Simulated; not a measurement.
**CH₇GaO₄: one molecule under many settings**

Aim: run CH₇GaO₄ under a spread of inputs, and see what each costs and gives.

Computed with an electronic-structure code, Gaussian basis. Level: the settings change from run to run.

## 1. The molecule

An earlier PBE0-D4 in a triple-zeta def2 set relaxation fixed the geometry.

SMILES `C[OH+][Ga-]([OH])([OH])[OH]`, 13 atoms, charge 0, spin multiplicity 1.

Atoms are counted from 1 here; the program's logs count them from 0.

Bond lengths: C1–O2 1.431 Å, C1–H7 1.091 Å, C1–H8 1.090 Å, C1–H9 1.088 Å, O2–Ga3 2.089 Å, O2–H10 0.968 Å, Ga3–O4 1.795 Å, Ga3–O5 1.821 Å, Ga3–O6 1.789 Å, O4–H11 0.959 Å, O5–H12 0.957 Å, O6–H13 0.958 Å. Angles: O2–C1–H7 109.6°, O2–C1–H8 110.9°, O2–C1–H9 106.7°, H7–C1–H8 111.1°, H7–C1–H9 109.5°, H8–C1–H9 108.9°, C1–O2–Ga3 121.3°, C1–O2–H10 111.4°, Ga3–O2–H10 97.3°, O2–Ga3–O4 100.2°, O2–Ga3–O5 85.2°, O2–Ga3–O6 106.2°, O4–Ga3–O5 116.5°, O4–Ga3–O6 116.3°, O5–Ga3–O6 122.6°, Ga3–O4–H11 111.8°, Ga3–O5–H12 115.8°, Ga3–O6–H13 113.1°.

## 2. RPA/def2-TZVPP

This run has density fitting with cc-pVTZ-jkfit.

The input, in.yaml:

```yaml
crystal:
  periodic: [false, false, false]
  atoms:
    - {symbol: C, position_ang: [1.015352, -1.611685, 0.491846]}
    - {symbol: O, position_ang: [1.007062, -0.234083, 0.105248]}
    - {symbol: Ga, position_ang: [-0.775804, 0.847292, -0.015348]}
    - {symbol: O, position_ang: [-1.966064, -0.491668, 0.088905]}
    - {symbol: O, position_ang: [-0.208073, 1.301649, -1.685271]}
    - {symbol: O, position_ang: [-0.754828, 1.996281, 1.355487]}
    - {symbol: H, position_ang: [2.013793, -2.026115, 0.346124]}
    - {symbol: H, position_ang: [0.270269, -2.177783, -0.067982]}
    - {symbol: H, position_ang: [0.760025, -1.640515, 1.548685]}
    - {symbol: H, position_ang: [1.280492, -0.123677, -0.816666]}
    - {symbol: H, position_ang: [-2.348917, -0.694478, -0.766371]}
    - {symbol: H, position_ang: [-0.270942, 2.230600, -1.908177]}
    - {symbol: H, position_ang: [-0.002066, 2.589381, 1.338419]}
basis:
  gaussian: {orbitals: def2-TZVPP, fitting: {mean_field: cc-pVTZ-jkfit}}
hamiltonian: {xc: {name: HF}}
correlation: {method: rpa}
```

The run is started by

```bash
> dft run in.yaml --threads 4 --pin off --events-out ev --progress --plain --max-ram 11315MiB
```

The log of the run:

```text
Functional definition: HF
  name "HF"
  cite "Fock, Z. Phys. 61, 126 (1930) doi:10.1007/BF01340294"
  parent pbe
  exchange = exact_x
  correlation = 0
812 factors; integrals over basis functions are off by at most 7.0e-1 eV
mean field evaluation 1: about -61623.8820 eV, gradient 6.5e1 eV
mean field evaluation 2: about -61628.3361 eV, gradient 4.4e1 eV
mean field evaluation 4: about -61631.2324 eV, gradient 1.9e0 eV
mean field evaluation 8: about -61631.2361 eV, gradient 2.4e-6 eV
mean field -61631.23609712 eV, -2264.9061514169 hartree, gradient 2.4e-6 eV, S^2 0.000000; 0 other end points of the search recorded, 0 dependent functions left out
14 core orbitals not correlated: weight in the atoms' cores, before any rotation towards them, 1.000 or more for the frozen orbitals, at most 0.000 for the correlated occupied ones
reference -61631.23609712 eV, -2264.9061514169 hartree; 24, 24 occupied and 263, 263 virtual orbitals, 812 factors
Total energy: -61674.10444440 eV, -2266.4815341223 hartree
```

Run time: 4.1 s. Hardware: 4 threads of Arm Neoverse V1, shared host; peak memory 0.61 GiB.

## 3. PBE-QIDH/cc-pVTZ-DK

in.yaml: that of step 2 with these lines changed.

```diff
@@ -17,4 +17,4 @@
 basis:
-  gaussian: {orbitals: def2-TZVPP, fitting: {mean_field: cc-pVTZ-jkfit}}
-hamiltonian: {xc: {name: HF}}
-correlation: {method: rpa}
+  gaussian: {orbitals: cc-pVTZ-DK}
+hamiltonian: {xc: {name: PBE-QIDH}}
+output: {forces: true}
```

Launched as before.

The log of the run (excerpt; [...] marks lines left out):

```text
Functional definition: PBE-QIDH
  name "PBE-QIDH"
  cite "Brémond, Sancho-García, Pérez-Jiménez & Adamo, J. Chem. Phys. 141, 031101 (2014) doi:10.1063/1.4890314"
  cite "Perdew, Burke & Ernzerhof, Phys. Rev. Lett. 77, 3865 (1996) doi:10.1103/PhysRevLett.77.3865"
[...]
1729 factors; integrals over basis functions are off by at most 1.1e-3 eV
[...]
mean field -62205.07423220 eV, -2285.9943139195 hartree, gradient 5.2e-6 eV, S^2 0.000000; 0 other end points of the search recorded, 0 dependent functions left out
14 core orbitals not correlated: weight in the atoms' cores, before any rotation towards them, 1.000 or more for the frozen orbitals, at most 0.000 for the correlated occupied ones
reference -62205.07424720 eV, -2285.9943144711 hartree; 24, 24 occupied and 253, 253 virtual orbitals, 1729 factors
second order -40.75211545 eV of doubles, -0.00000000 eV of singles
[...]
Atom 3 at    -1.966064    -0.491668     0.088905 Å, force     0.162583     0.230142    -0.241347 eV/Å
Atom 4 at    -0.208073     1.301649    -1.685271 Å, force    -0.117971     0.148864     0.293785 eV/Å
Atom 5 at    -0.754828     1.996281     1.355487 Å, force     0.199958    -0.090998    -0.289655 eV/Å
Atom 6 at     2.013793    -2.026115     0.346124 Å, force    -0.196393     0.087299     0.024908 eV/Å
Atom 7 at     0.270269    -2.177783    -0.067982 Å, force     0.145307     0.130307     0.101687 eV/Å
Atom 8 at     0.760025    -1.640515     1.548685 Å, force     0.049562     0.028276    -0.203004 eV/Å
Atom 9 at     1.280492    -0.123677    -0.816666 Å, force    -0.093270    -0.066588     0.308077 eV/Å
Atom 10 at    -2.348917    -0.694478    -0.766371 Å, force     0.144174     0.087486     0.249304 eV/Å
Atom 11 at    -0.270942     2.230600    -1.908177 Å, force     0.000923    -0.279407     0.098198 eV/Å
Atom 12 at    -0.002066     2.589381     1.338419 Å, force    -0.227975    -0.203050    -0.026098 eV/Å
Dipole moment:     0.705858    -0.261410    -0.368065 e Å
```

Run time: 31 s. Hardware: 4 threads of Arm Neoverse V1, shared host; peak memory 1.1 GiB.

Largest force 0.371 eV/Å, dipole 4.02 D.

## 4. r2SCAN/def2-mTZVPP

Options: unrestricted orbitals, atoms shaken by 0.03 Å, D3(BJ) dispersion.

The input, in.yaml:

```yaml
crystal:
  periodic: [false, false, false]
  atoms:
    - {symbol: C, position_ang: [1.065249, -1.613677, 0.522016]}
    - {symbol: O, position_ang: [0.974842, -0.279736, 0.103006]}
    - {symbol: Ga, position_ang: [-0.795223, 0.802521, -0.029623]}
    - {symbol: O, position_ang: [-2.029168, -0.473033, 0.068632]}
    - {symbol: O, position_ang: [-0.180638, 1.322931, -1.665072]}
    - {symbol: O, position_ang: [-0.760364, 1.964809, 1.415518]}
    - {symbol: H, position_ang: [2.058218, -1.984259, 0.368476]}
    - {symbol: H, position_ang: [0.321179, -2.189930, -0.069049]}
    - {symbol: H, position_ang: [0.774366, -1.700142, 1.562259]}
    - {symbol: H, position_ang: [1.258306, -0.122415, -0.853708]}
    - {symbol: H, position_ang: [-2.347604, -0.621042, -0.786314]}
    - {symbol: H, position_ang: [-0.267781, 2.334945, -1.924766]}
    - {symbol: H, position_ang: [0.015537, 2.563620, 1.336945]}
basis:
  gaussian: {orbitals: def2-mTZVPP}
magnetization: {spin_polarized: true, initial_magnetization: 0}
hamiltonian: {xc: {name: r2SCAN}, dispersion: d3bj}
output: {forces: true}
```

The command is unchanged.

The log of the run (excerpt; [...] marks lines left out):

```text
Warning: the engine holds no damping parameters fitted to this dispersion correction and functional, so the run takes those fitted to r2scan beside the three-body term, which d3bj leaves out (hamiltonian.dispersion, under Limitations)
Functional definition: r2SCAN
  name "r2SCAN"
  cite "Furness, Kaplan, Ning, Perdew & Sun, J. Phys. Chem. Lett. 11, 8208 (2020) doi:10.1021/acs.jpclett.0c02405"
  cite "Furness, Kaplan, Ning, Perdew & Sun, J. Phys. Chem. Lett. 11, 9248 (2020) doi:10.1021/acs.jpclett.0c03077"
  parent r2scan
[...]
1569 factors; their error is unknown
[...]
mean field -61718.55132204 eV, -2268.1149267483 hartree, gradient 2.4e-5 eV, S^2 0.000000; 0 other end points of the search recorded, 0 dependent functions left out
[...]
reference -61718.55133462 eV, -2268.1149272108 hartree; 38, 38 occupied and 148, 148 virtual orbitals, 1569 factors
Total energy: -61718.61957375 eV, -2268.1174349522 hartree
[...]
Atom 2 at    -0.795223     0.802521    -0.029623 Å, force     0.382053     1.300272     1.153547 eV/Å
Atom 3 at    -2.029168    -0.473033     0.068632 Å, force     0.589620     0.109206     1.945417 eV/Å
Atom 4 at    -0.180638     1.322931    -1.665072 Å, force    -0.162022     3.075309    -1.066316 eV/Å
Atom 5 at    -0.760364     1.964809     1.415518 Å, force     0.727847    -0.111317    -0.897763 eV/Å
Atom 6 at     2.058218    -1.984259     0.368476 Å, force     0.659775    -0.299235    -0.018307 eV/Å
Atom 7 at     0.321179    -2.189930    -0.069049 Å, force     0.513798    -0.123169     0.376474 eV/Å
Atom 8 at     0.774366    -1.700142     1.562259 Å, force     0.063131     0.315153     0.222811 eV/Å
Atom 9 at     1.258306    -0.122415    -0.853708 Å, force    -0.347051    -0.435177     1.475494 eV/Å
Atom 10 at    -2.347604    -0.621042    -0.786314 Å, force    -0.999157    -0.589353    -2.112423 eV/Å
Atom 11 at    -0.267781     2.334945    -1.924766 Å, force     0.232101    -3.301373     1.001646 eV/Å
Atom 12 at     0.015537     2.563620     1.336945 Å, force    -0.740757    -0.558831     0.095782 eV/Å
Dipole moment:     0.725785    -0.293732    -0.452271 e Å
```

Wall time 10 s (4 threads of Arm Neoverse V1, shared host); peak memory 0.58 GiB.

Largest force 3.458 eV/Å, dipole 4.34 D, ⟨S²⟩ 0.000.

## 5. r2SCAN/ANO-RCC-VTZP

Set apart from the defaults: unrestricted orbitals, atoms shaken by 0.03 Å, D4 dispersion, high accuracy.

The input, in.yaml:

```yaml
crystal:
  periodic: [false, false, false]
  atoms:
    - {symbol: C, position_ang: [0.997210, -1.622540, 0.471256]}
    - {symbol: O, position_ang: [1.054383, -0.241802, 0.106706]}
    - {symbol: Ga, position_ang: [-0.785724, 0.860108, 0.015835]}
    - {symbol: O, position_ang: [-1.921052, -0.534684, 0.099247]}
    - {symbol: O, position_ang: [-0.163318, 1.340951, -1.623971]}
    - {symbol: O, position_ang: [-0.775573, 2.034883, 1.393830]}
    - {symbol: H, position_ang: [1.969639, -2.034591, 0.342463]}
    - {symbol: H, position_ang: [0.271498, -2.130797, -0.046189]}
    - {symbol: H, position_ang: [0.720199, -1.700905, 1.532393]}
    - {symbol: H, position_ang: [1.278312, -0.105334, -0.783734]}
    - {symbol: H, position_ang: [-2.307743, -0.661387, -0.806023]}
    - {symbol: H, position_ang: [-0.193586, 2.225515, -1.951833]}
    - {symbol: H, position_ang: [-0.009395, 2.569868, 1.375676]}
basis:
  gaussian: {orbitals: ANO-RCC-VTZP}
magnetization: {spin_polarized: true, initial_magnetization: 0}
hamiltonian: {xc: {name: r2SCAN}, dispersion: d4}
accuracy: high
output: {forces: true}
```

The command is unchanged.

The log of the run (excerpt; [...] marks lines left out):

```text
Functional definition: r2SCAN
  name "r2SCAN"
  cite "Furness, Kaplan, Ning, Perdew & Sun, J. Phys. Chem. Lett. 11, 8208 (2020) doi:10.1021/acs.jpclett.0c02405"
  cite "Furness, Kaplan, Ning, Perdew & Sun, J. Phys. Chem. Lett. 11, 9248 (2020) doi:10.1021/acs.jpclett.0c03077"
  parent r2scan
[...]
5699 factors; integrals over basis functions are off by at most 4.1e-9 eV
[...]
mean field -62243.15804328 eV, -2287.3938681626 hartree, gradient 5.0e-8 eV, S^2 0.000000; 0 other end points of the search recorded, 0 dependent functions left out
[...]
reference -62243.15805639 eV, -2287.3938686444 hartree; 38, 38 occupied and 253, 253 virtual orbitals, 5699 factors
Total energy: -62243.22536669 eV, -2287.3963422524 hartree
Relativity: scalar
Atom 0 at     0.997210    -1.622540     0.471256 Å, force     0.996550     0.931915     1.793773 eV/Å
[...]
Atom 3 at    -1.921052    -0.534684     0.099247 Å, force    -0.382807     0.141707    -1.378409 eV/Å
Atom 4 at    -0.163318     1.340951    -1.623971 Å, force     0.049274    -0.996274     0.193238 eV/Å
Atom 5 at    -0.775573     2.034883     1.393830 Å, force    -1.237323    -1.352803    -0.400339 eV/Å
Atom 6 at     1.969639    -2.034591     0.342463 Å, force     0.761894    -0.529626    -0.145795 eV/Å
Atom 7 at     0.271498    -2.130797    -0.046189 Å, force    -1.673187    -1.170944    -1.529673 eV/Å
Atom 8 at     0.720199    -1.700905     1.532393 Å, force     0.193542     0.379051    -0.302979 eV/Å
Atom 9 at     1.278312    -0.105334    -0.783734 Å, force     0.601824     0.111818    -2.181525 eV/Å
Atom 10 at    -2.307743    -0.661387    -0.806023 Å, force     0.499071     0.097118     1.299444 eV/Å
Atom 11 at    -0.193586     2.225515    -1.951833 Å, force    -0.162146     0.762898    -0.042124 eV/Å
Atom 12 at    -0.009395     2.569868     1.375676 Å, force     1.217221     0.882299    -0.035498 eV/Å
Dipole moment:     0.623562    -0.261101    -0.414648 e Å
```

It took 6.3 min on 4 threads of Arm Neoverse V1, shared host; peak memory 3.7 GiB.

Largest force 2.652 eV/Å, dipole 3.81 D, ⟨S²⟩ 0.000.

## 6. rPW86-PBE/STO-3G

Set apart from the defaults: unrestricted orbitals, atoms shaken by 0.03 Å, D4 dispersion.

The input, in.yaml:

```yaml
crystal:
  periodic: [false, false, false]
  atoms:
    - {symbol: C, position_ang: [1.024892, -1.582868, 0.533187]}
    - {symbol: O, position_ang: [0.985723, -0.305903, 0.121735]}
    - {symbol: Ga, position_ang: [-0.788745, 0.823463, -0.056484]}
    - {symbol: O, position_ang: [-1.974447, -0.417501, 0.110239]}
    - {symbol: O, position_ang: [-0.185930, 1.272599, -1.641251]}
    - {symbol: O, position_ang: [-0.743990, 2.023980, 1.315209]}
    - {symbol: H, position_ang: [2.027295, -1.988300, 0.377117]}
    - {symbol: H, position_ang: [0.253503, -2.200918, -0.055468]}
    - {symbol: H, position_ang: [0.794278, -1.624300, 1.553373]}
    - {symbol: H, position_ang: [1.254184, -0.179623, -0.822129]}
    - {symbol: H, position_ang: [-2.406520, -0.705426, -0.779183]}
    - {symbol: H, position_ang: [-0.251489, 2.237946, -1.964987]}
    - {symbol: H, position_ang: [0.064637, 2.569330, 1.298195]}
basis:
  gaussian: {orbitals: STO-3G}
magnetization: {spin_polarized: true, initial_magnetization: 0}
hamiltonian: {xc: {name: rPW86-PBE}, dispersion: d4}
output: {forces: true}
```

The command is unchanged.

The log of the run (excerpt; [...] marks lines left out):

```text
Functional definition: rPW86-PBE
  name "rPW86-PBE"
  cite "Murray, Lee & Langreth, J. Chem. Theory Comput. 5, 2754 (2009) doi:10.1021/ct900365q"
  cite "Perdew, Burke & Ernzerhof, Phys. Rev. Lett. 77, 3865 (1996) doi:10.1103/PhysRevLett.77.3865"
  parent pbe
[...]
650 factors; integrals over basis functions are off by at most 6.4e-5 eV
[...]
mean field -61011.09670052 eV, -2242.1164489375 hartree, gradient 2.5e-5 eV, S^2 0.000000; 3 other end points of the search recorded, 0 dependent functions left out
[...]
reference -61011.09678499 eV, -2242.1164520416 hartree; 38, 38 occupied and 12, 12 virtual orbitals, 650 factors
Total energy: -61011.39432204 eV, -2242.1273863264 hartree
Atom 0 at     1.024892    -1.582868     0.533187 Å, force    -0.374912    -6.099248    -2.160874 eV/Å
Atom 1 at     0.985723    -0.305903     0.121735 Å, force    -0.205179     6.881511     0.468651 eV/Å
[...]
Atom 3 at    -1.974447    -0.417501     0.110239 Å, force     2.217080     1.697353     0.571041 eV/Å
Atom 4 at    -0.185930     1.272599    -1.641251 Å, force     0.207260    -1.787511     1.387859 eV/Å
Atom 5 at    -0.743990     2.023980     1.315209 Å, force    -2.707652    -3.637248    -1.136135 eV/Å
Atom 6 at     2.027295    -1.988300     0.377117 Å, force     0.803498    -0.846870    -0.044785 eV/Å
Atom 7 at     0.253503    -2.200918    -0.055468 Å, force     0.707246    -0.066400     0.757156 eV/Å
Atom 8 at     0.794278    -1.624300     1.553373 Å, force    -0.773635    -0.132464     2.902686 eV/Å
Atom 9 at     1.254184    -0.179623    -0.822129 Å, force     0.775425    -0.125132    -2.217125 eV/Å
Atom 10 at    -2.406520    -0.705426    -0.779183 Å, force     0.329136     0.263784    -0.282518 eV/Å
Atom 11 at    -0.251489     2.237946    -1.964987 Å, force    -0.061319     0.315505     0.616663 eV/Å
Atom 12 at     0.064637     2.569330     1.298195 Å, force     2.705807     1.590145    -0.485272 eV/Å
Dipole moment:     0.691594    -0.325225    -0.376550 e Å
```

Wall time 5.5 s (4 threads of Arm Neoverse V1, shared host); peak memory 0.58 GiB.

Largest force 6.901 eV/Å, dipole 4.09 D, ⟨S²⟩ 0.000.

(Continued in part 2 of 2.)
